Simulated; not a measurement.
# CH₄BrNOSi: one molecule under many settings, part 2 of 2

Gaussian basis; the settings change from run to run. Earlier steps stand in the parts before.

### 7 PBEsol/x2c-TZVPPall

Input file in.yaml:

```yaml
crystal:
  periodic: [false, false, false]
  atoms:
    - {symbol: N, position_ang: [0.739481, 0.929590, 1.594903]}
    - {symbol: C, position_ang: [0.586827, 1.047231, 0.340455]}
    - {symbol: Si, position_ang: [-0.444152, -0.138858, -0.695071]}
    - {symbol: O, position_ang: [-0.934142, -1.383583, 0.244880]}
    - {symbol: Br, position_ang: [0.832101, -0.853981, -2.367773]}
    - {symbol: H, position_ang: [0.229354, 0.115818, 1.950203]}
    - {symbol: H, position_ang: [1.093100, 1.891634, -0.141813]}
    - {symbol: H, position_ang: [-1.648579, 0.497294, -1.266420]}
    - {symbol: H, position_ang: [-0.365489, -2.151545, 0.323636]}
basis:
  gaussian: {orbitals: x2c-TZVPPall}
hamiltonian: {xc: {name: PBEsol}}
```

Command:

```sh
$ dft run in.yaml --threads 4 --pin off --events-out ev --progress --plain --max-ram 10444MiB
```

Output:

```text
Functional definition: PBEsol
  name "PBEsol"
  cite "Perdew et al., Phys. Rev. Lett. 100, 136406 (2008) doi:10.1103/PhysRevLett.100.136406"
  cite "Perdew, Burke & Ernzerhof, Phys. Rev. Lett. 77, 3865 (1996) doi:10.1103/PhysRevLett.77.3865"
  parent pbesol
  exchange = pbesol_x
  correlation = pbesol_c
1402 factors; their error is unknown
mean field evaluation 1: about -83349.2823 eV, gradient 8.3e1 eV
mean field evaluation 2: about -83260.7998 eV, gradient 2.0e2 eV
mean field evaluation 4: about -83359.8797 eV, gradient 3.3e1 eV
mean field evaluation 8: about -83362.1824 eV, gradient 3.8e-1 eV
mean field evaluation 16: about -83362.1527 eV, gradient 4.7e-4 eV
mean field -83362.15274632 eV, -3063.5026085308 hartree, gradient 6.9e-5 eV, S^2 0.000000; 0 other end points of the search recorded, 0 dependent functions left out
reference -83362.15278358 eV, -3063.5026099001 hartree; 37, 37 occupied and 202, 202 virtual orbitals, 1402 factors
Total energy: -83362.15278358 eV, -3063.5026099001 hartree
Relativity: scalar
```

Wall time 2 s (4 threads of Intel Xeon Platinum 8175M at 2.50GHz, shared host); peak memory 0.44 GiB.

### 8 wB97/6-31G

Options: coordinates scaled by 0.96, a point charge of 2.00 e beside it.

Input file in.yaml:

```yaml
crystal:
  periodic: [false, false, false]
  atoms:
    - {symbol: N, position_ang: [0.709902, 0.892407, 1.531107]}
    - {symbol: C, position_ang: [0.563354, 1.005342, 0.326836]}
    - {symbol: Si, position_ang: [-0.426386, -0.133304, -0.667268]}
    - {symbol: O, position_ang: [-0.896776, -1.328240, 0.235085]}
    - {symbol: Br, position_ang: [0.798817, -0.819822, -2.273062]}
    - {symbol: H, position_ang: [0.220180, 0.111185, 1.872195]}
    - {symbol: H, position_ang: [1.049376, 1.815969, -0.136140]}
    - {symbol: H, position_ang: [-1.582636, 0.477402, -1.215764]}
    - {symbol: H, position_ang: [-0.350869, -2.065483, 0.310691]}
basis:
  gaussian: {orbitals: 6-31G, point_charges: [{charge: 2.00, position_ang: [5.776, 0.179, -0.857]}]}
hamiltonian: {xc: {name: wB97}}
```

Launched as before.

Output (excerpt; [...] marks lines left out):

```text
Functional definition: wB97
  name "wB97"
  cite "Chai & Head-Gordon, J. Chem. Phys. 128, 084106 (2008) doi:10.1063/1.2834918"
  cite "Becke, J. Chem. Phys. 107, 8554 (1997) doi:10.1063/1.475007"
[...]
  # The coefficients of nought are those of the uniform gas.
[...]
      + integral(e_c_pw_opposite_spin*poly(b97_u_opposite, 1, cos1, cos2, cos3, cos4))
862 factors; integrals over basis functions are off by at most 3.4e-4 eV
332 factors; integrals over basis functions are off by at most 1.1e-5 eV
[...]
mean field -82552.65995758 eV, -3033.7542972385 hartree, gradient 2.2e-5 eV, S^2 0.000000; 0 other end points of the search recorded, 0 dependent functions left out
reference -82552.65994906 eV, -3033.7542969254 hartree; 37, 37 occupied and 40, 40 virtual orbitals, 862 factors
Total energy: -82552.65994906 eV, -3033.7542969254 hartree
```

Run time: 2 s. Hardware: 4 threads of Intel Xeon Platinum 8175M at 2.50GHz, shared host; peak memory 0.44 GiB.

### 9 wPBEh/def2-TZVPD

Set apart from the defaults: charge -1, multiplicity 2, restricted open-shell orbitals, the search for lower states set to full.

Input file in.yaml:

```yaml
crystal:
  periodic: [false, false, false]
  atoms:
    - {symbol: N, position_ang: [0.739481, 0.929590, 1.594903]}
    - {symbol: C, position_ang: [0.586827, 1.047231, 0.340455]}
    - {symbol: Si, position_ang: [-0.444152, -0.138858, -0.695071]}
    - {symbol: O, position_ang: [-0.934142, -1.383583, 0.244880]}
    - {symbol: Br, position_ang: [0.832101, -0.853981, -2.367773]}
    - {symbol: H, position_ang: [0.229354, 0.115818, 1.950203]}
    - {symbol: H, position_ang: [1.093100, 1.891634, -0.141813]}
    - {symbol: H, position_ang: [-1.648579, 0.497294, -1.266420]}
    - {symbol: H, position_ang: [-0.365489, -2.151545, 0.323636]}
basis:
  gaussian: {orbitals: def2-TZVPD}
total_charge: -1
magnetization: {spin_polarized: false, initial_magnetization: 1}
hamiltonian: {xc: {name: wPBEh}}
scf: {lower_state_search: full}
output: {forces: true}
```

Launched as before.

Output (excerpt; [...] marks lines left out):

```text
Functional definition: wPBEh
  name "wPBEh"
  cite "Heyd, Scuseria & Ernzerhof, J. Chem. Phys. 118, 8207 (2003) doi:10.1063/1.1564060"
  cite "Krukau, Vydrov, Izmaylov & Scuseria, J. Chem. Phys. 125, 224106 (2006) doi:10.1063/1.2404663"
  cite "Heyd & Scuseria, J. Chem. Phys. 120, 7274 (2004) doi:10.1063/1.1668634"
  cite "Ernzerhof & Perdew, J. Chem. Phys. 109, 3313 (1998) doi:10.1063/1.476928"
  cite "Perdew, Burke & Ernzerhof, Phys. Rev. Lett. 77, 3865 (1996) doi:10.1103/PhysRevLett.77.3865"
  parent pbe
[...]
1509 factors; their error is unknown
141 factors; integrals over basis functions are off by at most 1.5e-5 eV
[...]
mean field -82550.86531102 eV, -3033.6883451938 hartree, gradient 1.6e-5 eV, S^2 0.750000; 16 other end points of the search recorded, 0 dependent functions left out
[...]
reference -82550.86536891 eV, -3033.6883473210 hartree; 38, 37 occupied and 212, 213 virtual orbitals, 1509 factors
Total energy: -82550.86536891 eV, -3033.6883473210 hartree
Atom 0 at     0.739481     0.929590     1.594903 Å, force     0.369370    -0.220170     2.883458 eV/Å
Atom 1 at     0.586827     1.047231     0.340455 Å, force    -1.012802    -0.338857    -2.814650 eV/Å
Atom 2 at    -0.444152    -0.138858    -0.695071 Å, force     0.933941     1.466908     0.964067 eV/Å
Atom 3 at    -0.934142    -1.383583     0.244880 Å, force    -0.556298    -0.609899     0.365265 eV/Å
Atom 4 at     0.832101    -0.853981    -2.367773 Å, force     0.336262    -0.369027    -0.973108 eV/Å
Atom 5 at     0.229354     0.115818     1.950203 Å, force     0.069169     0.112597    -0.023795 eV/Å
Atom 6 at     1.093100     1.891634    -0.141813 Å, force     0.013905    -0.028447    -0.143022 eV/Å
Atom 7 at    -1.648579     0.497294    -1.266420 Å, force    -0.207272    -0.157603    -0.188234 eV/Å
Atom 8 at    -0.365489    -2.151545     0.323636 Å, force     0.053725     0.144497    -0.069981 eV/Å
Dipole moment:    -0.421428    -0.121002     0.036083 e Å
```

Run time: 74 s. Hardware: 4 threads of Intel Xeon Platinum 8175M at 2.50GHz, shared host; peak memory 1.4 GiB.

Largest force 3.010 eV/Å.

### 10 RPBE/aug-cc-pVTZ

This run has atoms shaken by 0.03 Å, D4 dispersion, high accuracy, the search for lower states set to off.

Input file in.yaml:

```yaml
crystal:
  periodic: [false, false, false]
  atoms:
    - {symbol: N, position_ang: [0.755220, 0.868909, 1.557701]}
    - {symbol: C, position_ang: [0.553016, 1.048739, 0.335526]}
    - {symbol: Si, position_ang: [-0.459784, -0.156733, -0.650170]}
    - {symbol: O, position_ang: [-0.913061, -1.391326, 0.244665]}
    - {symbol: Br, position_ang: [0.845776, -0.879459, -2.360258]}
    - {symbol: H, position_ang: [0.163577, 0.102380, 1.972493]}
    - {symbol: H, position_ang: [1.049461, 1.918546, -0.189241]}
    - {symbol: H, position_ang: [-1.634348, 0.468488, -1.285463]}
    - {symbol: H, position_ang: [-0.433018, -2.172879, 0.317349]}
basis:
  gaussian: {orbitals: aug-cc-pVTZ}
hamiltonian: {xc: {name: RPBE}, dispersion: d4}
accuracy: high
scf: {lower_state_search: off}
output: {forces: true}
```

Same command.

Output (excerpt; [...] marks lines left out):

```text
Functional definition: RPBE
  name "RPBE"
  cite "Hammer, Hansen & Nørskov, Phys. Rev. B 59, 7413 (1999) doi:10.1103/PhysRevB.59.7413"
  cite "Perdew, Burke & Ernzerhof, Phys. Rev. Lett. 77, 3865 (1996) doi:10.1103/PhysRevLett.77.3865"
[...]
5125 factors; integrals over basis functions are off by at most 4.7e-9 eV
[...]
mean field -82563.07458309 eV, -3034.1370276668 hartree, gradient 7.6e-8 eV, S^2 0.000000; 0 other end points of the search recorded, 0 dependent functions left out
[...]
reference -82563.07458942 eV, -3034.1370278992 hartree; 37, 37 occupied and 302, 302 virtual orbitals, 5125 factors
Total energy: -82563.84260907 eV, -3034.1652521008 hartree
Atom 0 at     0.755220     0.868909     1.557701 Å, force    -0.037766    -0.065824     2.804970 eV/Å
Atom 1 at     0.553016     1.048739     0.335526 Å, force     0.146110     0.746916    -2.044777 eV/Å
Atom 2 at    -0.459784    -0.156733    -0.650170 Å, force     0.459470     1.277136    -2.110228 eV/Å
Atom 3 at    -0.913061    -1.391326     0.244665 Å, force    -2.162504     0.484721     1.223453 eV/Å
Atom 4 at     0.845776    -0.879459    -2.360258 Å, force     0.022547     0.028736     0.068873 eV/Å
Atom 5 at     0.163577     0.102380     1.972493 Å, force     0.642819     0.273341    -0.513229 eV/Å
Atom 6 at     1.049461     1.918546    -0.189241 Å, force    -0.121967    -0.586382     0.446498 eV/Å
Atom 7 at    -1.634348     0.468488    -1.285463 Å, force    -0.364574     0.083315    -0.073609 eV/Å
Atom 8 at    -0.433018    -2.172879     0.317349 Å, force     1.415865    -2.241958     0.198048 eV/Å
Dipole moment:    -0.183419    -0.218277     0.038065 e Å
Checks for a lower state left out: stability, starts, cluster_reference, orbital_swaps, neighbouring_geometries, increment
```

Wall time 33 s (4 threads of Intel Xeon Platinum 8175M at 2.50GHz, shared host); peak memory 2.8 GiB.

Largest force 2.806 eV/Å, dipole 1.38 D.

### 11 All runs side by side

```
              level  charge  multiplicity              geometry  functions  energy (eV)   time
   BLYP/aug-cc-pVDZ       0             1               relaxed        168   -82564.502  1.8 s
   BLYP/aug-cc-pVTZ       1             2                shaken        339   -82556.946   66 s
       B3LYP5/6-31G       1             2               relaxed         77   -82534.932  4.2 s
      HSE06/cc-pVDZ       0             1               relaxed        107   -82547.282  2.3 s
       BHLYP/STO-3G       0             1                shaken         46   -81636.683  0.5 s
PBEsol/x2c-TZVPPall       0             1               relaxed        239   -83362.153    2 s
         wB97/6-31G       0             1  scaled, point charge         77   -82552.660    2 s
   wPBEh/def2-TZVPD      -1             2               relaxed        250   -82550.865   74 s
   RPBE/aug-cc-pVTZ       0             1                shaken        339   -82563.843   33 s
```

### 12 Results

The summary covers parts 1 to 2.

| quantity | value |
| --- | --- |
| runs | 9 |
| quickest | BHLYP/STO-3G, 0.5 s |
| slowest | wPBEh/def2-TZVPD, 74 s |
| spread of total energies, same state and geometry | 814.9 eV |

In words: wPBEh/def2-TZVPD took 147 times as long as BHLYP/STO-3G. The jobs differ in tasks and options as well as level. The totals spread over 815 eV; they can't be compared across methods or bases. Some of these runs are scalar-relativistic and others not, which shifts the totals of all-electron atoms past neon by several eV an atom and more; core potentials, where a basis has them, take the core out of the total altogether. At the PBE0-D4/def2-TZVP geometry and in the same state, the sound runs without point charges leave forces up to 1.23 eV/Å (HSE06/cc-pVDZ), against 2.8 eV/Å where the atoms were moved.
